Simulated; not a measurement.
# GeN+ (singlet): RKS PBE0, RPA-PBE over a scan of the distance Ge1–N2, 6-31G

How well do these functionals follow the top wave-function level for GeN+ (singlet) over a scan of the distance Ge1–N2?

Method: 6-31G, all electrons in the functionals, frozen cores in the correlation of double hybrids and RPA; program: unnamed code, Gaussian basis.

To be run: RKS PBE0, RPA-PBE, at 1.548 Å; 1.704 Å; 1.900 Å; 2.126 Å; 2.312 Å; 2.634 Å; 3.083 Å; 3.573 Å; 4.241 Å; 5.174 Å; 6.618 Å.

30 further runs of the same task are left out: 6 for a known fault of the program, 22 that didn't finish, 2 set aside as unsound or not needed. Runs told in other sessions of the task aren't counted.

### 1 What is computed

The geometry derives from a PBE0/def2-TZVP stationary point (not a proven minimum). One bond is set to the value named and the two fragments are kept rigid. No spin-orbit coupling is included. The filled d shell of Ge may be among the frozen orbitals whatever the setting's name suggests.

2 atoms, charge 1, spin multiplicity 1.

Atoms are counted from 1 here; the program's logs count them from 0.

Bond lengths: Ge1–N2 1.900 Å.

No dispersion term is added.

The geometry shown and the zero of energy belong to the point 1.900 Å. The yardstick, FCI, and other wave-function levels (R restricted, U unrestricted, valence and pair active spaces) come from earlier runs.

### 2 RKS PBE0, 1.548 Å

Input file in.yaml:

```yaml
crystal:
  periodic: [false, false, false]
  atoms:
    - {symbol: Ge, position_ang: [0.000000, 0.000000, 0.000000]}
    - {symbol: N, position_ang: [0.000000, 0.000000, 1.548000]}
basis:
  gaussian: {orbitals: 6-31G}
total_charge: 1
hamiltonian: {xc: {name: PBE0}}
```

On the command line:

```bash
$ dft run in.yaml --threads 1 --pin off --events-out ev --progress --plain --max-ram 2393MiB
```

Output:

```text
Functional definition: PBE0
  name "PBE0"
  cite "Adamo & Barone, J. Chem. Phys. 110, 6158 (1999) doi:10.1063/1.478522"
  cite "Perdew, Burke & Ernzerhof, Phys. Rev. Lett. 77, 3865 (1996) doi:10.1103/PhysRevLett.77.3865"
  parent pbe
  parameter a = 0.25
  parameter kappa = 0.804
  parameter beta = 0.06672455060314922
  exchange = (1 - a)*pbe_x(kappa = kappa, mu = beta*pi^2/3) + a*exact_x
  correlation = pbe_c(beta = beta)
387 factors; integrals over basis functions are off by at most 4.9e-4 eV
mean field evaluation 1: about -57932.1791 eV, gradient 1.2e2 eV
mean field evaluation 2: about -57809.1863 eV, gradient 1.6e2 eV
mean field evaluation 4: about -57968.2674 eV, gradient 5.0e1 eV
mean field evaluation 8: about -57974.1167 eV, gradient 4.4e-1 eV
mean field evaluation 16: about -57974.1223 eV, gradient 2.0e-4 eV
mean field -57974.12225900 eV, -2130.5096967469 hartree, gradient 1.9e-5 eV, S^2 0.000000; 1 other end points of the search recorded, 0 dependent functions left out
reference -57974.12228322 eV, -2130.5096976368 hartree; 19, 19 occupied and 19, 19 virtual orbitals, 387 factors
Total energy: -57974.12228322 eV, -2130.5096976368 hartree
```

Run time: 0.45 s. Hardware: 1 thread of Intel Xeon 6975P-C, shared host.

### 3 RKS PBE0, 1.704 Å

Input file in.yaml:

```yaml
crystal:
  periodic: [false, false, false]
  atoms:
    - {symbol: Ge, position_ang: [0.000000, 0.000000, 0.000000]}
    - {symbol: N, position_ang: [0.000000, 0.000000, 1.704000]}
basis:
  gaussian: {orbitals: 6-31G}
total_charge: 1
hamiltonian: {xc: {name: PBE0}}
```

The command is unchanged.

Output, shortened:

```text
Functional definition: PBE0
  name "PBE0"
  cite "Adamo & Barone, J. Chem. Phys. 110, 6158 (1999) doi:10.1063/1.478522"
  cite "Perdew, Burke & Ernzerhof, Phys. Rev. Lett. 77, 3865 (1996) doi:10.1103/PhysRevLett.77.3865"
  parent pbe
[...]
385 factors; integrals over basis functions are off by at most 5.3e-4 eV
[...]
mean field -57974.49715610 eV, -2130.5234739610 hartree, gradient 4.7e-6 eV, S^2 0.000000; 1 other end points of the search recorded, 0 dependent functions left out
reference -57974.49717958 eV, -2130.5234748239 hartree; 19, 19 occupied and 19, 19 virtual orbitals, 385 factors
Total energy: -57974.49717958 eV, -2130.5234748239 hartree
```

It took 0.63 s on 1 thread of Intel Xeon 6975P-C, shared host.

### 4 RKS PBE0, 1.900 Å

Input file in.yaml:

```yaml
crystal:
  periodic: [false, false, false]
  atoms:
    - {symbol: Ge, position_ang: [0.000000, 0.000000, 0.000000]}
    - {symbol: N, position_ang: [0.000000, 0.000000, 1.899700]}
basis:
  gaussian: {orbitals: 6-31G}
total_charge: 1
hamiltonian: {xc: {name: PBE0}}
```

Same command.

Output, shortened:

```text
Functional definition: PBE0
  name "PBE0"
  cite "Adamo & Barone, J. Chem. Phys. 110, 6158 (1999) doi:10.1063/1.478522"
  cite "Perdew, Burke & Ernzerhof, Phys. Rev. Lett. 77, 3865 (1996) doi:10.1103/PhysRevLett.77.3865"
  parent pbe
[...]
382 factors; integrals over basis functions are off by at most 5.6e-4 eV
[...]
mean field -57974.79537486 eV, -2130.5344332985 hartree, gradient 1.9e-5 eV, S^2 0.000000; 4 other end points of the search recorded, 0 dependent functions left out
reference -57974.79539752 eV, -2130.5344341312 hartree; 19, 19 occupied and 19, 19 virtual orbitals, 382 factors
Total energy: -57974.79539752 eV, -2130.5344341312 hartree
```

Wall time 0.99 s (1 thread of Intel Xeon 6975P-C, shared host).

### 5 RKS PBE0, 2.126 Å

Input file in.yaml:

```yaml
crystal:
  periodic: [false, false, false]
  atoms:
    - {symbol: Ge, position_ang: [0.000000, 0.000000, 0.000000]}
    - {symbol: N, position_ang: [0.000000, 0.000000, 2.126000]}
basis:
  gaussian: {orbitals: 6-31G}
total_charge: 1
hamiltonian: {xc: {name: PBE0}}
```

The command is unchanged.

Output, shortened:

```text
Functional definition: PBE0
  name "PBE0"
  cite "Adamo & Barone, J. Chem. Phys. 110, 6158 (1999) doi:10.1063/1.478522"
  cite "Perdew, Burke & Ernzerhof, Phys. Rev. Lett. 77, 3865 (1996) doi:10.1103/PhysRevLett.77.3865"
  parent pbe
[...]
382 factors; integrals over basis functions are off by at most 5.8e-4 eV
[...]
mean field -57974.68923173 eV, -2130.5305326104 hartree, gradient 1.4e-5 eV, S^2 0.000000; 4 other end points of the search recorded, 0 dependent functions left out
reference -57974.68925366 eV, -2130.5305334161 hartree; 19, 19 occupied and 19, 19 virtual orbitals, 382 factors
Total energy: -57974.68925366 eV, -2130.5305334161 hartree
```

It took 1.1 s on 1 thread of Intel Xeon 6975P-C, shared host.

From 1.900 Å: +10.2 kJ/mol.

### 6 RKS PBE0, 2.312 Å

Input file in.yaml:

```yaml
crystal:
  periodic: [false, false, false]
  atoms:
    - {symbol: Ge, position_ang: [0.000000, 0.000000, 0.000000]}
    - {symbol: N, position_ang: [0.000000, 0.000000, 2.312000]}
basis:
  gaussian: {orbitals: 6-31G}
total_charge: 1
hamiltonian: {xc: {name: PBE0}}
```

The command is unchanged.

Output, shortened:

```text
Functional definition: PBE0
  name "PBE0"
  cite "Adamo & Barone, J. Chem. Phys. 110, 6158 (1999) doi:10.1063/1.478522"
  cite "Perdew, Burke & Ernzerhof, Phys. Rev. Lett. 77, 3865 (1996) doi:10.1103/PhysRevLett.77.3865"
  parent pbe
[...]
382 factors; integrals over basis functions are off by at most 5.9e-4 eV
[...]
mean field -57974.23199807 eV, -2130.5137295831 hartree, gradient 1.5e-5 eV, S^2 0.000000; 3 other end points of the search recorded, 0 dependent functions left out
reference -57974.23201965 eV, -2130.5137303762 hartree; 19, 19 occupied and 19, 19 virtual orbitals, 382 factors
Total energy: -57974.23201965 eV, -2130.5137303762 hartree
```

Run time: 0.87 s. Hardware: 1 thread of Intel Xeon 6975P-C, shared host.

From 1.900 Å: +54.4 kJ/mol.

### 7 RKS PBE0, 2.634 Å

Input file in.yaml:

```yaml
crystal:
  periodic: [false, false, false]
  atoms:
    - {symbol: Ge, position_ang: [0.000000, 0.000000, 0.000000]}
    - {symbol: N, position_ang: [0.000000, 0.000000, 2.634000]}
basis:
  gaussian: {orbitals: 6-31G}
total_charge: 1
hamiltonian: {xc: {name: PBE0}}
```

Launched as before.

Output, shortened:

```text
Functional definition: PBE0
  name "PBE0"
  cite "Adamo & Barone, J. Chem. Phys. 110, 6158 (1999) doi:10.1063/1.478522"
  cite "Perdew, Burke & Ernzerhof, Phys. Rev. Lett. 77, 3865 (1996) doi:10.1103/PhysRevLett.77.3865"
  parent pbe
[...]
382 factors; integrals over basis functions are off by at most 6.0e-4 eV
[...]
mean field -57973.21817998 eV, -2130.4764724556 hartree, gradient 2.5e-5 eV, S^2 0.000000; 3 other end points of the search recorded, 0 dependent functions left out
reference -57973.21820175 eV, -2130.4764732557 hartree; 19, 19 occupied and 19, 19 virtual orbitals, 382 factors
Total energy: -57973.21820175 eV, -2130.4764732557 hartree
```

Wall time 0.96 s (1 thread of Intel Xeon 6975P-C, shared host).

From 1.900 Å: +152.2 kJ/mol.

### 8 RKS PBE0, 3.083 Å

Input file in.yaml:

```yaml
crystal:
  periodic: [false, false, false]
  atoms:
    - {symbol: Ge, position_ang: [0.000000, 0.000000, 0.000000]}
    - {symbol: N, position_ang: [0.000000, 0.000000, 3.083000]}
basis:
  gaussian: {orbitals: 6-31G}
total_charge: 1
hamiltonian: {xc: {name: PBE0}}
```

Launched as before.

Output, shortened:

```text
Functional definition: PBE0
  name "PBE0"
  cite "Adamo & Barone, J. Chem. Phys. 110, 6158 (1999) doi:10.1063/1.478522"
  cite "Perdew, Burke & Ernzerhof, Phys. Rev. Lett. 77, 3865 (1996) doi:10.1103/PhysRevLett.77.3865"
  parent pbe
[...]
382 factors; integrals over basis functions are off by at most 6.1e-4 eV
[...]
mean field -57971.94292900 eV, -2130.4296078464 hartree, gradient 6.5e-6 eV, S^2 0.000000; 3 other end points of the search recorded, 0 dependent functions left out
reference -57971.94295022 eV, -2130.4296086265 hartree; 19, 19 occupied and 19, 19 virtual orbitals, 382 factors
Total energy: -57971.94295022 eV, -2130.4296086265 hartree
```

Run time: 1.4 s. Hardware: 1 thread of Intel Xeon 6975P-C, shared host.

From 1.900 Å: +275.2 kJ/mol.

### 9 RKS PBE0, 3.573 Å

Input file in.yaml:

```yaml
crystal:
  periodic: [false, false, false]
  atoms:
    - {symbol: Ge, position_ang: [0.000000, 0.000000, 0.000000]}
    - {symbol: N, position_ang: [0.000000, 0.000000, 3.573000]}
basis:
  gaussian: {orbitals: 6-31G}
total_charge: 1
hamiltonian: {xc: {name: PBE0}}
```

The command is unchanged.

Output:

```text
Functional definition: PBE0
  name "PBE0"
  cite "Adamo & Barone, J. Chem. Phys. 110, 6158 (1999) doi:10.1063/1.478522"
  cite "Perdew, Burke & Ernzerhof, Phys. Rev. Lett. 77, 3865 (1996) doi:10.1103/PhysRevLett.77.3865"
  parent pbe
  parameter a = 0.25
  parameter kappa = 0.804
  parameter beta = 0.06672455060314922
  exchange = (1 - a)*pbe_x(kappa = kappa, mu = beta*pi^2/3) + a*exact_x
  correlation = pbe_c(beta = beta)
382 factors; integrals over basis functions are off by at most 6.1e-4 eV
mean field evaluation 1: about -57955.7560 eV, gradient 5.6e1 eV
mean field evaluation 2: about -57721.4693 eV, gradient 8.3e1 eV
mean field evaluation 4: about -57852.0281 eV, gradient 1.4e2 eV
mean field evaluation 8: about -57970.9376 eV, gradient 1.8e0 eV
mean field evaluation 16: about -57970.9996 eV, gradient 2.0e-5 eV
mean field -57970.99956642 eV, -2130.3949399110 hartree, gradient 2.0e-5 eV, S^2 0.000000; 3 other end points of the search recorded, 0 dependent functions left out
reference -57970.99958882 eV, -2130.3949407342 hartree; 19, 19 occupied and 19, 19 virtual orbitals, 382 factors
Total energy: -57970.99958882 eV, -2130.3949407342 hartree
```

It took 0.57 s on 1 thread of Intel Xeon 6975P-C, shared host.

From 1.900 Å: +366.2 kJ/mol.

### 10 RKS PBE0, 4.241 Å

Input file in.yaml:

```yaml
crystal:
  periodic: [false, false, false]
  atoms:
    - {symbol: Ge, position_ang: [0.000000, 0.000000, 0.000000]}
    - {symbol: N, position_ang: [0.000000, 0.000000, 4.241000]}
basis:
  gaussian: {orbitals: 6-31G}
total_charge: 1
hamiltonian: {xc: {name: PBE0}}
```

Same command.

Output, shortened:

```text
Functional definition: PBE0
  name "PBE0"
  cite "Adamo & Barone, J. Chem. Phys. 110, 6158 (1999) doi:10.1063/1.478522"
  cite "Perdew, Burke & Ernzerhof, Phys. Rev. Lett. 77, 3865 (1996) doi:10.1103/PhysRevLett.77.3865"
  parent pbe
[...]
382 factors; integrals over basis functions are off by at most 6.1e-4 eV
[...]
mean field -57970.30382448 eV, -2130.3693718665 hartree, gradient 6.9e-6 eV, S^2 0.000000; 3 other end points of the search recorded, 0 dependent functions left out
reference -57970.30384773 eV, -2130.3693727210 hartree; 19, 19 occupied and 19, 19 virtual orbitals, 382 factors
Total energy: -57970.30384773 eV, -2130.3693727210 hartree
```

It took 0.66 s on 1 thread of Intel Xeon 6975P-C, shared host.

From 1.900 Å: +433.4 kJ/mol.

### 11 RKS PBE0, 5.174 Å

Input file in.yaml:

```yaml
crystal:
  periodic: [false, false, false]
  atoms:
    - {symbol: Ge, position_ang: [0.000000, 0.000000, 0.000000]}
    - {symbol: N, position_ang: [0.000000, 0.000000, 5.174000]}
basis:
  gaussian: {orbitals: 6-31G}
total_charge: 1
hamiltonian: {xc: {name: PBE0}}
```

The command is unchanged.

Output, shortened:

```text
Functional definition: PBE0
  name "PBE0"
  cite "Adamo & Barone, J. Chem. Phys. 110, 6158 (1999) doi:10.1063/1.478522"
  cite "Perdew, Burke & Ernzerhof, Phys. Rev. Lett. 77, 3865 (1996) doi:10.1103/PhysRevLett.77.3865"
  parent pbe
[...]
382 factors; integrals over basis functions are off by at most 6.2e-4 eV
[...]
mean field -57969.90697017 eV, -2130.3547877396 hartree, gradient 3.6e-6 eV, S^2 0.000000; 3 other end points of the search recorded, 0 dependent functions left out
reference -57969.90699411 eV, -2130.3547886192 hartree; 19, 19 occupied and 19, 19 virtual orbitals, 382 factors
Total energy: -57969.90699411 eV, -2130.3547886192 hartree
```

Wall time 0.69 s (1 thread of Intel Xeon 6975P-C, shared host).

From 1.900 Å: +471.7 kJ/mol.

### 12 RKS PBE0, 6.618 Å

Input file in.yaml:

```yaml
crystal:
  periodic: [false, false, false]
  atoms:
    - {symbol: Ge, position_ang: [0.000000, 0.000000, 0.000000]}
    - {symbol: N, position_ang: [0.000000, 0.000000, 6.618000]}
basis:
  gaussian: {orbitals: 6-31G}
total_charge: 1
hamiltonian: {xc: {name: PBE0}}
```

Same command.

Output, shortened:

```text
Functional definition: PBE0
  name "PBE0"
  cite "Adamo & Barone, J. Chem. Phys. 110, 6158 (1999) doi:10.1063/1.478522"
  cite "Perdew, Burke & Ernzerhof, Phys. Rev. Lett. 77, 3865 (1996) doi:10.1103/PhysRevLett.77.3865"
  parent pbe
[...]
382 factors; integrals over basis functions are off by at most 6.2e-4 eV
[...]
mean field -57969.76412862 eV, -2130.3495384095 hartree, gradient 2.3e-6 eV, S^2 0.000000; 7 other end points of the search recorded, 0 dependent functions left out
reference -57969.76415548 eV, -2130.3495393964 hartree; 19, 19 occupied and 19, 19 virtual orbitals, 382 factors
Total energy: -57969.76415548 eV, -2130.3495393964 hartree
```

It took 1.7 s on 1 thread of Intel Xeon 6975P-C, shared host.

From 1.900 Å: +485.4 kJ/mol.

### 13 RPA-PBE, 1.548 Å

Input file in.yaml:

```yaml
crystal:
  periodic: [false, false, false]
  atoms:
    - {symbol: Ge, position_ang: [0.000000, 0.000000, 0.000000]}
    - {symbol: N, position_ang: [0.000000, 0.000000, 1.548000]}
basis:
  gaussian: {orbitals: 6-31G}
total_charge: 1
magnetization: {spin_polarized: true, initial_magnetization: 0}
hamiltonian: {xc: {name: PBE}}
correlation: {method: rpa, electrons: outside_noble_gas}
```

Launched as before.

Output, shortened:

```text
Functional definition: PBE
  name "PBE"
  cite "Perdew, Burke & Ernzerhof, Phys. Rev. Lett. 77, 3865 (1996) doi:10.1103/PhysRevLett.77.3865"
  parent pbe
[...]
387 factors; integrals over basis functions are off by at most 4.9e-4 eV
[...]
mean field -57973.57223069 eV, -2130.4894835794 hartree, gradient 1.0e-6 eV, S^2 0.784980; 16 other end points of the search recorded, 0 dependent functions left out
15 core orbitals not correlated: weight in the atoms' cores, before any rotation towards them, 0.961 or more for the frozen orbitals, at most 0.033 for the correlated occupied ones
reference -57931.03126643 eV, -2128.9261319779 hartree; 4, 4 occupied and 19, 19 virtual orbitals, 387 factors
Total energy: -57938.16844084 eV, -2129.1884182997 hartree
```

Run time: 3.9 s. Hardware: 1 thread of Intel Xeon 6975P-C, shared host.

From the report: ⟨S²⟩ of the determinant 0.785 (pure singlet: 0.00). The determinant of RPA-PBE (⟨S²⟩ 0.78) is far from a pure spin state, so its energy mixes those of several spin states; that is harmless only where they are near-degenerate.

### 14 RPA-PBE, 1.704 Å

Changes to in.yaml since step 13:

```diff
@@ -4,3 +4,3 @@
     - {symbol: Ge, position_ang: [0.000000, 0.000000, 0.000000]}
-    - {symbol: N, position_ang: [0.000000, 0.000000, 1.548000]}
+    - {symbol: N, position_ang: [0.000000, 0.000000, 1.704000]}
 basis:
```

Same command.

Output, shortened:

```text
Functional definition: PBE
  name "PBE"
  cite "Perdew, Burke & Ernzerhof, Phys. Rev. Lett. 77, 3865 (1996) doi:10.1103/PhysRevLett.77.3865"
  parent pbe
[...]
385 factors; integrals over basis functions are off by at most 5.3e-4 eV
[...]
mean field -57974.46416210 eV, -2130.5222614540 hartree, gradient 3.5e-9 eV, S^2 1.000620; 20 other end points of the search recorded, 0 dependent functions left out
15 core orbitals not correlated: weight in the atoms' cores, before any rotation towards them, 0.981 or more for the frozen orbitals, at most 0.017 for the correlated occupied ones
reference -57932.62446152 eV, -2128.9846808176 hartree; 4, 4 occupied and 19, 19 virtual orbitals, 385 factors
Total energy: -57939.24996597 eV, -2129.2281636154 hartree
```

It took 8.5 s on 1 thread of Intel Xeon 6975P-C, shared host.

From the report: ⟨S²⟩ of the determinant 1.001 (pure singlet: 0.00). The determinant of RPA-PBE (⟨S²⟩ 1.00) is far from a pure spin state, so its energy mixes those of several spin states; that is harmless only where they are near-degenerate.

### 15 RPA-PBE, 1.900 Å

Changes to in.yaml since step 14:

```diff
@@ -4,3 +4,3 @@
     - {symbol: Ge, position_ang: [0.000000, 0.000000, 0.000000]}
-    - {symbol: N, position_ang: [0.000000, 0.000000, 1.704000]}
+    - {symbol: N, position_ang: [0.000000, 0.000000, 1.899700]}
 basis:
```

The command is unchanged.

Output, shortened:

```text
Functional definition: PBE
  name "PBE"
  cite "Perdew, Burke & Ernzerhof, Phys. Rev. Lett. 77, 3865 (1996) doi:10.1103/PhysRevLett.77.3865"
  parent pbe
[...]
382 factors; integrals over basis functions are off by at most 5.6e-4 eV
[...]
mean field -57974.74866573 eV, -2130.5327167696 hartree, gradient 5.1e-6 eV, S^2 1.000003; 14 other end points of the search recorded, 0 dependent functions left out
15 core orbitals not correlated: weight in the atoms' cores, before any rotation towards them, 0.991 or more for the frozen orbitals, at most 0.006 for the correlated occupied ones
reference -57933.72881573 eV, -2129.0252650864 hartree; 4, 4 occupied and 19, 19 virtual orbitals, 382 factors
Total energy: -57939.70288098 eV, -2129.2448079349 hartree
```

It took 5.5 s on 1 thread of Intel Xeon 6975P-C, shared host.

From the report: ⟨S²⟩ of the determinant 1.000 (pure singlet: 0.00). The determinant of RPA-PBE (⟨S²⟩ 1.00) is far from a pure spin state, so its energy mixes those of several spin states; that is harmless only where they are near-degenerate.

### 16 RPA-PBE, 2.126 Å

Changes to in.yaml since step 15:

```diff
@@ -4,3 +4,3 @@
     - {symbol: Ge, position_ang: [0.000000, 0.000000, 0.000000]}
-    - {symbol: N, position_ang: [0.000000, 0.000000, 1.899700]}
+    - {symbol: N, position_ang: [0.000000, 0.000000, 2.126000]}
 basis:
```

Launched as before.

Output, shortened:

```text
Functional definition: PBE
  name "PBE"
  cite "Perdew, Burke & Ernzerhof, Phys. Rev. Lett. 77, 3865 (1996) doi:10.1103/PhysRevLett.77.3865"
  parent pbe
[...]
382 factors; integrals over basis functions are off by at most 5.8e-4 eV
[...]
mean field -57974.76756979 eV, -2130.5334114811 hartree, gradient 1.7e-6 eV, S^2 1.000002; 12 other end points of the search recorded, 0 dependent functions left out
15 core orbitals not correlated: weight in the atoms' cores, before any rotation towards them, 0.997 or more for the frozen orbitals, at most 0.002 for the correlated occupied ones
reference -57933.45812147 eV, -2129.0153172555 hartree; 4, 4 occupied and 19, 19 virtual orbitals, 382 factors
Total energy: -57939.74399203 eV, -2129.2463187379 hartree
```

It took 3.5 s on 1 thread of Intel Xeon 6975P-C, shared host.

From the report: ⟨S²⟩ of the determinant 1.000 (pure singlet: 0.00). The determinant of RPA-PBE (⟨S²⟩ 1.00) is far from a pure spin state, so its energy mixes those of several spin states; that is harmless only where they are near-degenerate.

From 1.900 Å: -4.0 kJ/mol.

### 17 RPA-PBE, 2.312 Å

Changes to in.yaml since step 16:

```diff
@@ -4,3 +4,3 @@
     - {symbol: Ge, position_ang: [0.000000, 0.000000, 0.000000]}
-    - {symbol: N, position_ang: [0.000000, 0.000000, 2.126000]}
+    - {symbol: N, position_ang: [0.000000, 0.000000, 2.312000]}
 basis:
```

Same command.

Output, shortened:

```text
Functional definition: PBE
  name "PBE"
  cite "Perdew, Burke & Ernzerhof, Phys. Rev. Lett. 77, 3865 (1996) doi:10.1103/PhysRevLett.77.3865"
  parent pbe
[...]
382 factors; integrals over basis functions are off by at most 5.9e-4 eV
[...]
mean field -57974.41911553 eV, -2130.5206060231 hartree, gradient 5.3e-6 eV, S^2 1.000001; 10 other end points of the search recorded, 0 dependent functions left out
15 core orbitals not correlated: weight in the atoms' cores, before any rotation towards them, 0.998 or more for the frozen orbitals, at most 0.001 for the correlated occupied ones
reference -57932.90091488 eV, -2128.9948402913 hartree; 4, 4 occupied and 19, 19 virtual orbitals, 382 factors
Total energy: -57939.47038471 eV, -2129.2362638544 hartree
```

It took 3.4 s on 1 thread of Intel Xeon 6975P-C, shared host.

From the report: ⟨S²⟩ of the determinant 1.000 (pure singlet: 0.00). The determinant of RPA-PBE (⟨S²⟩ 1.00) is far from a pure spin state, so its energy mixes those of several spin states; that is harmless only where they are near-degenerate.

From 1.900 Å: +22.4 kJ/mol.

[end of part 1 of 2]
